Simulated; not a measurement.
**Ti3AlC2: other elements on the same sites**

Aim: put other elements on the sites of Ti3AlC2 (Al → In), relax each crystal within the symmetry of the start, and see how size, gap and stability follow.

The COD entry's cell or inner coordinates are ideal or old and differ from later refinements, so a difference from it is no clean test against experiment.

Program: an electronic-structure code. Level of theory: DFT PBEsol, scalar-relativistic, plane waves, PAW. These are calculated values, not measurements.

1 further run of the same task is left out (set aside as unsound or not needed).

### Step 1. The starting structure

It takes space group P6_3/mmc (No. 194, hexagonal). Conventional cell: a = 3.050 Å, b = 3.050 Å, c = 18.503 Å, α = 90.00°, β = 90.00°, γ = 120.00°. Ti (site symmetry -3m) has 6 C at 2.18 Å as nearest neighbours. Ti (site symmetry 3m) is surrounded by 3 C at 2.06 Å. Al (site symmetry -6m2) has 6 Ti at 2.88 Å and 6 Al at 3.05 Å as nearest neighbours. C (site symmetry 3m) has 6 Ti at 2.06 to 2.18 Å as nearest neighbours.

Structure file:

```xyz
12
Lattice="3.0505 0.0000 0.0000 -1.5252 2.6418 0.0000 0.0000 0.0000 18.5028" Properties=species:S:1:pos:R:3 pbc="T T T"
Ti    0.0000    0.0000    0.0000
Ti    0.0000    0.0000    9.2514
Ti    0.0000    1.7612    2.3474
Ti    1.5252    0.8806   11.5988
Ti    0.0000    1.7612    6.9040
Ti    1.5252    0.8806   16.1554
Al    0.0000    0.0000    4.6257
Al    0.0000    0.0000   13.8771
C     0.0000    1.7612   10.5312
C     1.5252    0.8806    1.2798
C     0.0000    1.7612   17.2230
C     1.5252    0.8806    7.9716
```

This cell was relaxed beforehand with the same method: volume 12.43 Å³/atom, gap on the mesh none (metal).

### Step 2. Al → In: the starting cell

Ti3InC2 starts from the relaxed positions of Ti3AlC2, with all lengths scaled by 1.019, a guess from tabulated radii.

### Step 3. Probe: one point at the start (Ti3InC2)

input.yaml reads:

```yaml
crystal:
  lattice:
    - [3.1071000789, 0.0, 0.0]
    - [-1.5535500395, 2.6908276005, 0.0]
    - [0.0, 0.0, 18.8462187608]
  atoms:
    - { symbol: Ti, position: [0.0, 0.0, 0.0] }
    - { symbol: Ti, position: [0.0, 0.0, 0.5] }
    - { symbol: Ti, position: [0.3333333333, 0.6666666667, 0.1268657554] }
    - { symbol: Ti, position: [0.6666666667, 0.3333333333, 0.6268657554] }
    - { symbol: Ti, position: [0.3333333333, 0.6666666667, 0.3731342446] }
    - { symbol: Ti, position: [0.6666666667, 0.3333333333, 0.8731342446] }
    - { symbol: In, position: [0.0, 0.0, 0.25] }
    - { symbol: In, position: [0.0, 0.0, 0.75] }
    - { symbol: C, position: [0.3333333333, 0.6666666667, 0.5691688808] }
    - { symbol: C, position: [0.6666666667, 0.3333333333, 0.0691688808] }
    - { symbol: C, position: [0.3333333333, 0.6666666667, 0.9308311192] }
    - { symbol: C, position: [0.6666666667, 0.3333333333, 0.4308311192] }
basis:
  ecutwfc: 420
kpoints:
  mp_grid: { grid: [6, 6, 1] }
hamiltonian:
  xc: pbesol
scf:
  occupations: { method: gaussian, width: 0.1 }
output:
  forces: true
  stress: true
  eigenvalues: true
```

Launch:

```
dft run input.yaml --threads 2 --pin off --max-ram 5120MiB --backend cpu --events-out ev --progress --plain --runs-dir out
```

The program printed (excerpt; [...] marks lines left out):

```text
[...]
SCF converged after 8 iterations
Free energy (F): -26890.796588 eV
[...]
E sigma→0 (E₀):  -26890.781001 eV
Entropy (-TS):   -0.031173 eV (-2.598 meV/atom)
Fermi energy:    13.847621 eV
[...]
--- Forces (eV/Å), atoms counted from 1 ---
  atom   1  Ti     0.00000000     0.00000000     0.00000000
  atom   2  Ti     0.00000000     0.00000000     0.00000000
  atom   3  Ti     0.00000000     0.00000000    -1.21850571
  atom   4  Ti     0.00000000     0.00000000    -1.21850571
  atom   5  Ti     0.00000000     0.00000000     1.21850571
  atom   6  Ti    -0.00000000     0.00000000     1.21850571
  atom   7  In     0.00000000     0.00000000    -0.00000000
  atom   8  In     0.00000000    -0.00000000     0.00000000
[...]
--- Stress (GPa, compression-positive) ---
       -2.909395      -0.000000      -0.000000
       -0.000000      -2.909395      -0.000000
       -0.000000      -0.000000      -4.435643
  P = ⅓ Tr σ = -3.4181 GPa (-34.181 kbar)
--- Band table (eV; the first three rows and the last of 7) ---
[...]
```

Wall time 6.5 s (2 threads of Intel Xeon at 2.50GHz (Skylake/Cascade Lake), shared host); peak memory 0.54 GiB.

From the probe: pressure -3.4 GPa, largest force 1.22 eV/Å, gap on this mesh none (metal). Stress or forces are large, so a loose relaxation on a coarse mesh comes first.

(Continued in part 2 of 3.)
